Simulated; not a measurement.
**TaHO (singlet): one geometry, many settings at distance Ta1–O2 = 1.633 Å**

What do other methods and options give for TaHO (singlet) at this geometry, and how long do they take?

Program: an electronic-structure code, Gaussian basis. Level of theory: the settings change from run to run. These are calculated values, not measurements.

32 further runs of the same task are left out: 10 for a known fault of the program, 3 for a mislabelled method, 14 that didn't finish, 5 set aside as unsound or not needed.

### 1 The system

The geometry derives from a PBE0/def2-TZVP stationary point (not a proven minimum). One bond is set to the value named and the two fragments are kept rigid. No spin-orbit coupling is included. Elements past krypton take def2 core potentials.

3 atoms, charge 0, spin multiplicity 1.

Atoms are counted from 1 here; the program's logs count them from 0.

Bond lengths: Ta1–O2 1.633 Å, O2–H3 0.954 Å. Angles: Ta1–O2–H3 180.0°.

### 2 HF/def2-SVP

Input file in.yaml:

```yaml
crystal:
  periodic: [false, false, false]
  atoms:
    - {symbol: Ta, position_ang: [0.000000, 0.000000, 1.406533]}
    - {symbol: O, position_ang: [0.000000, 0.000000, -0.226467]}
    - {symbol: H, position_ang: [0.000000, 0.000000, -1.180067]}
basis:
  gaussian: {orbitals: def2-SVP}
magnetization: {spin_polarized: false}
hamiltonian: {xc: hf}
output: {forces: true, orbitals: {seedname: orbitals}}
```

Run with:

```sh
> dft run in.yaml --threads 1 --pin off --events-out ev --progress --plain --max-ram 2393MiB
```

The program printed:

```text
Functional definition: HF
  name "HF"
  cite "Fock, Z. Phys. 61, 126 (1930) doi:10.1007/BF01340294"
  parent pbe
  exchange = exact_x
  correlation = 0
498 factors; integrals over basis functions are off by at most 9.4e-4 eV
mean field evaluation 1: about -3579.9250 eV, gradient 3.2e1 eV
mean field evaluation 2: about -3579.9314 eV, gradient 3.2e1 eV
mean field evaluation 4: about -3581.9586 eV, gradient 2.6e0 eV
mean field evaluation 8: about -3581.9991 eV, gradient 3.4e-4 eV
mean field evaluation 16: about -3565.2358 eV, gradient 1.0e1 eV
mean field evaluation 32: about -3578.8086 eV, gradient 7.2e0 eV
mean field -3581.99908385 eV, -131.6360383654 hartree, gradient 1.6e-5 eV, S^2 0.000000; 0 other end points of the search recorded, 0 dependent functions left out
the calculation of the forces begins
reference -3581.99908385 eV, -131.6360383654 hartree; 11, 11 occupied and 40, 40 virtual orbitals, 498 factors
Total energy: -3581.99908385 eV, -131.6360383654 hartree
Atom 0 at     0.000000     0.000000     1.406533 Å, force     0.000000    -0.000000    12.277050 eV/Å
Atom 1 at     0.000000     0.000000    -0.226467 Å, force    -0.000000     0.000000   -12.905161 eV/Å
Atom 2 at     0.000000     0.000000    -1.180067 Å, force    -0.000000    -0.000000     0.628111 eV/Å
Dipole moment:    -0.000000     0.000000    -0.423048 e Å
```

Wall time 0.42 s (1 thread of Intel Xeon 6975P-C, shared host).

### 3 MP2 on RHF/def2-mTZVP

Changes to in.yaml since step 2:

```diff
@@ -7,5 +7,5 @@
 basis:
-  gaussian: {orbitals: def2-SVP}
+  gaussian: {orbitals: def2-mTZVP}
 magnetization: {spin_polarized: false}
-hamiltonian: {xc: hf}
-output: {forces: true, orbitals: {seedname: orbitals}}
+correlation: {method: mp2, electrons: all}
+output: {forces: true}
```

The command is unchanged.

The program printed (excerpt; [...] marks lines left out):

```text
Functional definition: HF
  name "HF"
  cite "Fock, Z. Phys. 61, 126 (1930) doi:10.1007/BF01340294"
  parent pbe
[...]
682 factors; integrals over basis functions are off by at most 1.1e-3 eV
[...]
mean field -3584.08973626 eV, -131.7128684241 hartree, gradient 3.9e-6 eV, S^2 0.000000; 6 other end points of the search recorded, 0 dependent functions left out; unrestricted orbitals would lower it
reference -3584.08973626 eV, -131.7128684241 hartree; 11, 11 occupied and 52, 52 virtual orbitals, 682 factors
second order -12.19806137 eV of doubles, -0.00000000 eV of singles
[...]
Total energy: -3596.28779762 eV, -132.1611389112 hartree
Atom 0 at     0.000000     0.000000     1.406533 Å, force    -0.000000    -0.000000    10.942731 eV/Å
Atom 1 at     0.000000     0.000000    -0.226467 Å, force     0.000000     0.000000   -10.082584 eV/Å
Atom 2 at     0.000000     0.000000    -1.180067 Å, force     0.000000     0.000000    -0.860147 eV/Å
Dipole moment:    -0.000000    -0.000000    -0.390796 e Å
```

Wall time 1.3 s (1 thread of Intel Xeon 6975P-C, shared host).

### 4 CISD/def2-SVP

Input file in.yaml:

```yaml
crystal:
  periodic: [false, false, false]
  atoms:
    - {symbol: Ta, position_ang: [0.000000, 0.000000, 1.406533]}
    - {symbol: O, position_ang: [0.000000, 0.000000, -0.226467]}
    - {symbol: H, position_ang: [0.000000, 0.000000, -1.180067]}
basis:
  gaussian: {orbitals: def2-SVP}
correlation: {active_space: {ras: {orbitals: [6, 0, 40], electrons: 12, max_holes: 2, max_particles: 2}, fixed_orbitals: true}}
scf: {lower_state_search: off}
```

Launched as before.

The program printed:

```text
Functional definition: HF
  name "HF"
  cite "Fock, Z. Phys. 61, 126 (1930) doi:10.1007/BF01340294"
  parent pbe
  exchange = exact_x
  correlation = 0
these checks for a lower state are left out or cut short: stability, starts, cluster_reference, orbital_swaps, neighbouring_geometries, increment
498 factors; integrals over basis functions are off by at most 9.4e-4 eV
mean field evaluation 1: about -3579.9250 eV, gradient 3.2e1 eV
mean field evaluation 2: about -3579.9314 eV, gradient 3.2e1 eV
mean field evaluation 4: about -3581.9586 eV, gradient 2.6e0 eV
mean field evaluation 8: about -3581.9991 eV, gradient 3.4e-4 eV
mean field -3581.99908385 eV, -131.6360383654 hartree, gradient 1.9e-6 eV, S^2 0.000000; 0 other end points of the search recorded, 0 dependent functions left out
reference -3581.99908385 eV, -131.6360383654 hartree; 11, 11 occupied and 40, 40 virtual orbitals, 498 factors
state -3589.31841937 eV, -131.9050189843 hartree
Total energy: -3589.31841937 eV, -131.9050189843 hartree
Checks for a lower state left out: stability, starts, cluster_reference, orbital_swaps, neighbouring_geometries, increment
```

Wall time 1.3 s (1 thread of Intel Xeon 6975P-C, shared host).

From the report: 22,411 determinants.

### 5 CISD/def2-SVP

Changes to in.yaml since step 4:

```diff
@@ -9,2 +9,2 @@
 correlation: {active_space: {ras: {orbitals: [6, 0, 40], electrons: 12, max_holes: 2, max_particles: 2}, fixed_orbitals: true}}
-scf: {lower_state_search: off}
+scf: {lower_state_search: full}
```

The command is unchanged.

The program printed:

```text
Functional definition: HF
  name "HF"
  cite "Fock, Z. Phys. 61, 126 (1930) doi:10.1007/BF01340294"
  parent pbe
  exchange = exact_x
  correlation = 0
498 factors; integrals over basis functions are off by at most 9.4e-4 eV
mean field evaluation 1: about -3579.9250 eV, gradient 3.2e1 eV
mean field evaluation 2: about -3579.9314 eV, gradient 3.2e1 eV
mean field evaluation 4: about -3581.9586 eV, gradient 2.6e0 eV
mean field evaluation 8: about -3581.9991 eV, gradient 3.4e-4 eV
mean field evaluation 16: about -3573.3583 eV, gradient 3.8e0 eV
mean field evaluation 32: about -3579.2979 eV, gradient 1.7e-5 eV
mean field evaluation 64: about -3573.4143 eV, gradient 2.7e-6 eV
mean field evaluation 96: about -3581.9969 eV, gradient 3.7e-1 eV
mean field evaluation 128: about -3579.2979 eV, gradient 2.9e-6 eV
mean field -3581.99908385 eV, -131.6360383654 hartree, gradient 1.9e-6 eV, S^2 0.000000; 8 other end points of the search recorded, 0 dependent functions left out
reference -3581.99908385 eV, -131.6360383654 hartree; 11, 11 occupied and 40, 40 virtual orbitals, 498 factors
state -3589.31841937 eV, -131.9050189843 hartree
Total energy: -3589.31841937 eV, -131.9050189843 hartree
```

It took 2 s on 1 thread of Intel Xeon 6975P-C, shared host.

From the report: 22,411 determinants.

### 6 MP2 on UHF/def2-SVP

Input file in.yaml:

```yaml
crystal:
  periodic: [false, false, false]
  atoms:
    - {symbol: Ta, position_ang: [0.000000, 0.000000, 1.406533]}
    - {symbol: O, position_ang: [0.000000, 0.000000, -0.226467]}
    - {symbol: H, position_ang: [0.000000, 0.000000, -1.180067]}
basis:
  gaussian: {orbitals: def2-SVP}
magnetization: {spin_polarized: true, initial_magnetization: 0}
correlation: {method: mp2, electrons: outside_noble_gas}
```

Same command.

The program printed (excerpt; [...] marks lines left out):

```text
Functional definition: HF
  name "HF"
  cite "Fock, Z. Phys. 61, 126 (1930) doi:10.1007/BF01340294"
  parent pbe
[...]
498 factors; integrals over basis functions are off by at most 9.4e-4 eV
[...]
mean field -3582.65524249 eV, -131.6601517506 hartree, gradient 2.6e-10 eV, S^2 1.091686; 22 other end points of the search recorded, 0 dependent functions left out
5 core orbitals not correlated: weight in the atoms' cores, before any rotation towards them, 0.923 or more for the frozen orbitals, at most 0.059 for the correlated occupied ones
reference -3582.65524249 eV, -131.6601517506 hartree; 6, 6 occupied and 40, 40 virtual orbitals, 498 factors
second order -7.48727951 eV of doubles, -0.00000000 eV of singles
Total energy: -3590.14252200 eV, -131.9353041976 hartree
```

Run time: 4.7 s. Hardware: 1 thread of Intel Xeon 6975P-C, shared host.

From the report: ⟨S²⟩ of the determinant 1.092 (pure singlet: 0.00). The determinant is far from a pure spin state, so its energy mixes those of several spin states (harmless only where they are near-degenerate, as at dissociation).

### 7 CCSD on UHF/def2-mTZVP

Changes to in.yaml since step 6:

```diff
@@ -7,4 +7,4 @@
 basis:
-  gaussian: {orbitals: def2-SVP}
+  gaussian: {orbitals: def2-mTZVP}
 magnetization: {spin_polarized: true, initial_magnetization: 0}
-correlation: {method: mp2, electrons: outside_noble_gas}
+correlation: {method: ccsd, electrons: outside_noble_gas, diis_vectors: 12}
```

The command is unchanged.

The program printed (excerpt; [...] marks lines left out):

```text
Functional definition: HF
  name "HF"
  cite "Fock, Z. Phys. 61, 126 (1930) doi:10.1007/BF01340294"
  parent pbe
[...]
682 factors; integrals over basis functions are off by at most 1.1e-3 eV
[...]
mean field -3584.77056636 eV, -131.7378884689 hartree, gradient 2.1e-6 eV, S^2 1.352593; 33 other end points of the search recorded, 0 dependent functions left out
determinant -3584.77056636 eV, -131.7378884689 hartree, with singles and doubles -3592.48271110 eV, -132.0213045606 hartree
determinant -3584.77040803 eV, -131.7378826504 hartree, with singles and doubles -3592.48244041 eV, -132.0212946130 hartree
determinant -3584.68520342 eV, -131.7347514388 hartree, with singles and doubles -3592.58662478 eV, -132.0251233180 hartree
determinant -3584.49437051 eV, -131.7277384587 hartree, with singles and doubles -3592.09616241 eV, -132.0070991585 hartree
[...]
determinant -3584.68520342 eV, -131.7347514388 hartree, with singles and doubles -3592.73757996 eV, -132.0306708184 hartree
determinant -3584.49437051 eV, -131.7277384587 hartree, with singles and doubles -3592.12776651 eV, -132.0082605876 hartree
determinant -3584.35862108 eV, -131.7227497592 hartree, with singles and doubles -3592.11995668 eV, -132.0079735815 hartree
5 core orbitals not correlated: weight in the atoms' cores, before any rotation towards them, 0.917 or more for the frozen orbitals, at most 0.065 for the correlated occupied ones
reference -3584.68520342 eV, -131.7347514388 hartree; 6, 6 occupied and 52, 52 virtual orbitals, 682 factors
second order -7.40217136 eV of doubles, -0.00000000 eV of singles
cycle   1  -8.05237591 eV  change    6.3e-7 eV  update   3.2e-6
[...]
cycle   4  -8.05237369 eV  change    6.8e-7 eV  update   1.6e-6
WARN: the results are in doubt because among natural orbitals full CI differs from the method by +0.762 eV
Total energy: -3592.73757711 eV, -132.0306707139 hartree
In doubt: among natural orbitals full CI differs from the method by +0.762 eV
```

Wall time 48 s (1 thread of Intel Xeon 6975P-C, shared host); peak memory 0.27 GiB.

From the report: ⟨S²⟩ of the determinant 1.000 (pure singlet: 0.00); correlation -8.0524 eV; T1 0.018; largest double amplitude 0.44. The determinant is far from a pure spin state, so its energy mixes those of several spin states (harmless only where they are near-degenerate, as at dissociation). The program marks this result as in doubt; its last lines say why.

### 8 All runs side by side

 † marks a result that the program doubts.

| level | correlated | functions | energy (eV) | time |
| --- | --- | --- | --- | --- |
| HF/def2-SVP |  | 51 | -3581.9991 | 0.42 s |
| MP2 on RHF/def2-mTZVP | all | 63 | -3596.2878 | 1.3 s |
| CISD/def2-SVP | outside noble gas | 51 | -3589.3184 | 1.3 s |
| CISD/def2-SVP | outside noble gas | 51 | -3589.3184 | 2 s |
| MP2 on UHF/def2-SVP | outside noble gas | 51 | -3590.1425 | 4.7 s |
| CCSD on UHF/def2-mTZVP † | outside noble gas | 63 | -3592.7376 | 48 s |

### 9 Results

| quantity | value |
| --- | --- |
| runs | 6 |
| quickest | HF/def2-SVP, 0.42 s |
| slowest | CCSD on UHF/def2-mTZVP †, 48 s |

In words: Total energies in different bases, with other cores or another treatment of relativity can't be set against each other. CCSD on UHF/def2-mTZVP † took 114 times as long as HF/def2-SVP; the jobs differ in more than the method.
